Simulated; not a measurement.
# C₄H₁₁NSi: one molecule under many settings, part 2 of 2

Gaussian basis; the settings change from run to run. Earlier steps stand in the parts before.

## (6) B2PLYP/aug-cc-pVTZ

Options: multiplicity 3, atoms shaken by 0.15 Å, the search for lower states set to off.

in.yaml

```yaml
crystal:
  periodic: [false, false, false]
  atoms:
    - {symbol: C, position_ang: [-1.643252, -1.284659, 0.658715]}
    - {symbol: C, position_ang: [-0.785690, -0.984074, -0.521459]}
    - {symbol: N, position_ang: [0.286159, -0.182643, -0.658716]}
    - {symbol: Si, position_ang: [1.172814, 0.506805, -1.655778]}
    - {symbol: C, position_ang: [0.729830, 0.047417, 0.352753]}
    - {symbol: C, position_ang: [0.053666, 1.361506, 1.536446]}
    - {symbol: H, position_ang: [-1.170311, -1.518540, 1.679294]}
    - {symbol: H, position_ang: [-2.580539, -2.378893, 0.490089]}
    - {symbol: H, position_ang: [-1.400358, -0.957224, -1.348818]}
    - {symbol: H, position_ang: [1.002149, 1.921223, -1.915127]}
    - {symbol: H, position_ang: [0.001998, -0.041590, -3.195087]}
    - {symbol: H, position_ang: [2.164851, -0.087422, -2.227368]}
    - {symbol: H, position_ang: [0.913869, -0.615578, 1.108749]}
    - {symbol: H, position_ang: [1.879204, 0.455822, 0.354222]}
    - {symbol: H, position_ang: [-0.660569, 0.977569, 1.724210]}
    - {symbol: H, position_ang: [0.152038, 2.312237, 0.780670]}
    - {symbol: H, position_ang: [0.740874, 1.525497, 1.904963]}
basis:
  gaussian: {orbitals: aug-cc-pVTZ}
magnetization: {spin_polarized: true, initial_magnetization: 2}
hamiltonian: {xc: {name: B2PLYP}}
scf: {lower_state_search: off}
```

On the command line:

```sh
$ dft run in.yaml --threads 4 --pin off --events-out ev --progress --plain --max-ram 11315MiB
```

What it wrote, shortened:

```text
Functional definition: B2PLYP
  name "B2PLYP"
  cite "Grimme, J. Chem. Phys. 124, 034108 (2006) doi:10.1063/1.2148954"
  cite "Becke, Phys. Rev. A 38, 3098 (1988) doi:10.1103/PhysRevA.38.3098"
  cite "Lee, Yang & Parr, Phys. Rev. B 37, 785 (1988) doi:10.1103/PhysRevB.37.785"
[...]
2983 factors; integrals over basis functions are off by at most 1.1e-3 eV
[...]
mean field -13660.83252837 eV, -502.0263357729 hartree, gradient 8.5e-6 eV, S^2 2.016712; 0 other end points of the search recorded, 0 dependent functions left out
10 core orbitals not correlated: weight in the atoms' cores, before any rotation towards them, 1.000 or more for the frozen orbitals, at most 0.000 for the correlated occupied ones
reference -13660.83278459 eV, -502.0263451888 hartree; 19, 17 occupied and 504, 506 virtual orbitals, 2983 factors
second order -33.62201660 eV of doubles, -0.00000000 eV of singles
Total energy: -13669.91072908 eV, -502.3599534953 hartree
Checks for a lower state left out: stability, starts, cluster_reference, orbital_swaps, neighbouring_geometries, increment
```

Run time: 28 s. Hardware: 4 threads of Intel Xeon 6975P-C, shared host; peak memory 5 GiB.

⟨S²⟩ 2.017.

## (7) wB97M-V/6-31++G**

Options: relativity set to none.

in.yaml

```yaml
crystal:
  periodic: [false, false, false]
  atoms:
    - {symbol: C, position_ang: [-1.562528, -1.540156, 0.640281]}
    - {symbol: C, position_ang: [-0.978999, -1.034936, -0.449982]}
    - {symbol: N, position_ang: [0.154955, -0.250849, -0.516846]}
    - {symbol: Si, position_ang: [0.790136, 0.358425, -2.007508]}
    - {symbol: C, position_ang: [0.827228, 0.112801, 0.719270]}
    - {symbol: C, position_ang: [0.157445, 1.260581, 1.456697]}
    - {symbol: H, position_ang: [-1.205657, -1.362603, 1.646113]}
    - {symbol: H, position_ang: [-2.437317, -2.164577, 0.526829]}
    - {symbol: H, position_ang: [-1.410162, -1.251463, -1.423642]}
    - {symbol: H, position_ang: [0.774989, 1.847416, -2.042240]}
    - {symbol: H, position_ang: [-0.051058, -0.178731, -3.104619]}
    - {symbol: H, position_ang: [2.206082, -0.068921, -2.173655]}
    - {symbol: H, position_ang: [0.887283, -0.774839, 1.359126]}
    - {symbol: H, position_ang: [1.861364, 0.384128, 0.479021]}
    - {symbol: H, position_ang: [-0.883232, 1.026015, 1.684056]}
    - {symbol: H, position_ang: [0.174099, 2.169774, 0.851591]}
    - {symbol: H, position_ang: [0.676470, 1.467433, 2.395708]}
basis:
  gaussian: {orbitals: "6-31++G**"}
hamiltonian: {xc: {name: wB97M-V}, pseudopotentials: {relativity: none}}
```

Launched as before.

What it wrote, shortened:

```text
Functional definition: wB97M-V
  name "wB97M-V"
  cite "Mardirossian & Head-Gordon, J. Chem. Phys. 144, 214110 (2016) doi:10.1063/1.4952647"
  cite "Becke, J. Chem. Phys. 107, 8554 (1997) doi:10.1063/1.475007"
  cite "Vydrov & Van Voorhis, J. Chem. Phys. 133, 244103 (2010) doi:10.1063/1.3521275"
  # Of w^i u^j: cxij and so on, Table III.
[...]
  gx(w, u) = 1 - cx + cx01*u + cx10*w
  gss(w, u) = css00 + css04*u^4 + css10*w + css20*w^2 + css43*w^4*u^3
  gos(w, u) = cos00 + cos10*w + (cos20 + cos21*u)*w^2 + (cos60 + cos61*u)*w^6
[...]
      + integral(e_c_pw_mod_opposite_spin*gos(b97_w_opposite, b97_u_opposite)) + vv10(b, c)
1891 factors; their error is unknown
479 factors; integrals over basis functions are off by at most 2.0e-5 eV
[...]
mean field -13691.04287705 eV, -503.1365456094 hartree, gradient 3.6e-5 eV, S^2 0.000000; 0 other end points of the search recorded, 0 dependent functions left out
reference -13691.04299948 eV, -503.1365501087 hartree; 28, 28 occupied and 156, 156 virtual orbitals, 1891 factors
Total energy: -13691.04299948 eV, -503.1365501087 hartree
```

Wall time 4.7 s (4 threads of Intel Xeon 6975P-C, shared host).

## (8) r2SCAN0/ANO-RCC-VTZP

Set apart from the defaults: finite nuclei, D4 dispersion.

Changes to in.yaml since step 7:

```diff
@@ -21,3 +21,3 @@
 basis:
-  gaussian: {orbitals: "6-31++G**"}
-hamiltonian: {xc: {name: wB97M-V}, pseudopotentials: {relativity: none}}
+  gaussian: {orbitals: ANO-RCC-VTZP, nuclear_model: gaussian}
+hamiltonian: {xc: {name: r2SCAN0}, dispersion: d4}
```

The command is unchanged.

What it wrote, shortened:

```text
Functional definition: r2SCAN0
  name "r2SCAN0"
  cite "Bursch, Neugebauer, Ehlert & Grimme, J. Chem. Phys. 156, 134105 (2022) doi:10.1063/5.0086040"
  cite "Furness, Kaplan, Ning, Perdew & Sun, J. Phys. Chem. Lett. 11, 8208 (2020) doi:10.1021/acs.jpclett.0c02405"
  cite "Furness, Kaplan, Ning, Perdew & Sun, J. Phys. Chem. Lett. 11, 9248 (2020) doi:10.1021/acs.jpclett.0c03077"
  parent r2scan
[...]
2133 factors; their error is unknown
[...]
mean field -13711.60356310 eV, -503.8921368854 hartree, gradient 6.8e-5 eV, S^2 0.000000; 0 other end points of the search recorded, 0 dependent functions left out
reference -13711.60358082 eV, -503.8921375366 hartree; 28, 28 occupied and 310, 310 virtual orbitals, 2133 factors
Total energy: -13711.72850987 eV, -503.8967285944 hartree
Relativity: scalar
```

It took 8 s on 4 threads of Intel Xeon 6975P-C, shared host; peak memory 1.2 GiB.

## (9) BCCD(T)/STO-3G

Set apart from the defaults: atoms shaken by 0.15 Å, correlated electrons set to all, the search for lower states set to light.

in.yaml

```yaml
crystal:
  periodic: [false, false, false]
  atoms:
    - {symbol: C, position_ang: [-1.646546, -1.736307, 0.528334]}
    - {symbol: C, position_ang: [-0.898162, -0.849926, -0.314779]}
    - {symbol: N, position_ang: [0.052018, -0.090179, -0.360758]}
    - {symbol: Si, position_ang: [0.554256, 0.225832, -1.967330]}
    - {symbol: C, position_ang: [1.024800, 0.244826, 1.157642]}
    - {symbol: C, position_ang: [0.432234, 1.515618, 1.289065]}
    - {symbol: H, position_ang: [-1.073556, -1.338678, 1.886318]}
    - {symbol: H, position_ang: [-2.563748, -2.319142, 0.395628]}
    - {symbol: H, position_ang: [-1.409151, -0.883014, -1.303130]}
    - {symbol: H, position_ang: [0.816130, 1.989859, -2.096520]}
    - {symbol: H, position_ang: [-0.057299, 0.015690, -3.103899]}
    - {symbol: H, position_ang: [2.130616, -0.136535, -2.184998]}
    - {symbol: H, position_ang: [0.753716, -0.672947, 1.479433]}
    - {symbol: H, position_ang: [1.746491, 0.494811, 0.347525]}
    - {symbol: H, position_ang: [-0.899538, 0.972399, 1.780324]}
    - {symbol: H, position_ang: [0.307547, 2.269281, 0.832617]}
    - {symbol: H, position_ang: [0.510140, 1.496429, 2.846602]}
basis:
  gaussian: {orbitals: STO-3G}
hamiltonian: {xc: {name: HF}}
correlation: {method: bccd_t, electrons: all}
scf: {lower_state_search: light}
```

The command is unchanged.

What it wrote, shortened:

```text
Functional definition: HF
  name "HF"
  cite "Fock, Z. Phys. 61, 126 (1930) doi:10.1007/BF01340294"
  parent pbe
[...]
611 factors; integrals over basis functions are off by at most 4.1e-5 eV
[...]
mean field -13458.82589554 eV, -494.6027289411 hartree, gradient 2.4e-6 eV, S^2 0.000000; 0 other end points of the search recorded, 0 dependent functions left out; unrestricted orbitals would lower it
reference -13458.82589554 eV, -494.6027289411 hartree; 28, 28 occupied and 17, 17 virtual orbitals, 611 factors
second order -11.29345513 eV of doubles, -0.00000000 eV of singles
cycle   1  -12.97161482 eV  change    -1.7e0 eV  update   1.6e-1
[...]
cycle  12  -14.49477953 eV  change   -1.9e-5 eV  update   3.1e-5
perturbative correction -0.34522476 eV, -0.0126867758 hartree
Total energy: -13473.66589982 eV, -495.1480890396 hartree
```

It took 0.7 s on 4 threads of Intel Xeon 6975P-C, shared host.

## (10) All runs side by side

| level | charge | multiplicity | geometry | functions | energy (eV) | time |
| --- | --- | --- | --- | --- | --- | --- |
| HF/aug-pcseg-2 | 0 | 1 | relaxed | 533 | -13641.869 | 14 s |
| r2SCAN0/cc-pVDZ | 0 | 3 | relaxed, point charge | 143 | -13686.107 | 4.4 s |
| HSE06/aug-cc-pVDZ | 0 | 1 | relaxed | 241 | -13684.625 | 5 s |
| wB97M-V/cc-pVTZ-DK | 0 | 1 | relaxed | 338 | -13712.206 | 6.5 s |
| B2PLYP/aug-cc-pVTZ | 0 | 3 | shaken | 533 | -13669.911 | 28 s |
| wB97M-V/6-31++G** | 0 | 1 | relaxed | 184 | -13691.043 | 4.7 s |
| r2SCAN0/ANO-RCC-VTZP | 0 | 1 | relaxed | 338 | -13711.729 | 8 s |
| BCCD(T)/STO-3G | 0 | 1 | shaken | 45 | -13473.666 | 0.7 s |

## (11) Outcome

The summary covers parts 1 to 2.

```
                                         quantity                     value
                                             runs                         8
                                         quickest     BCCD(T)/STO-3G, 0.7 s
                                          slowest  B2PLYP/aug-cc-pVTZ, 28 s
spread of total energies, same state and geometry                   70.3 eV
                  dipole, same state and geometry            0.92 to 1.02 D
```

**Reading.** Run time spans a factor of 39, from BCCD(T)/STO-3G to B2PLYP/aug-cc-pVTZ. The jobs differ in tasks and options as well as level. Some of these runs are scalar-relativistic and others not, which shifts the totals of all-electron atoms past neon by several eV an atom and more; core potentials, where a basis has them, take the core out of the total altogether. At the PBE0-D4/def2-TZVP geometry and in the same state, the sound runs without point charges leave forces up to 0.62 eV/Å (HSE06/aug-cc-pVDZ).
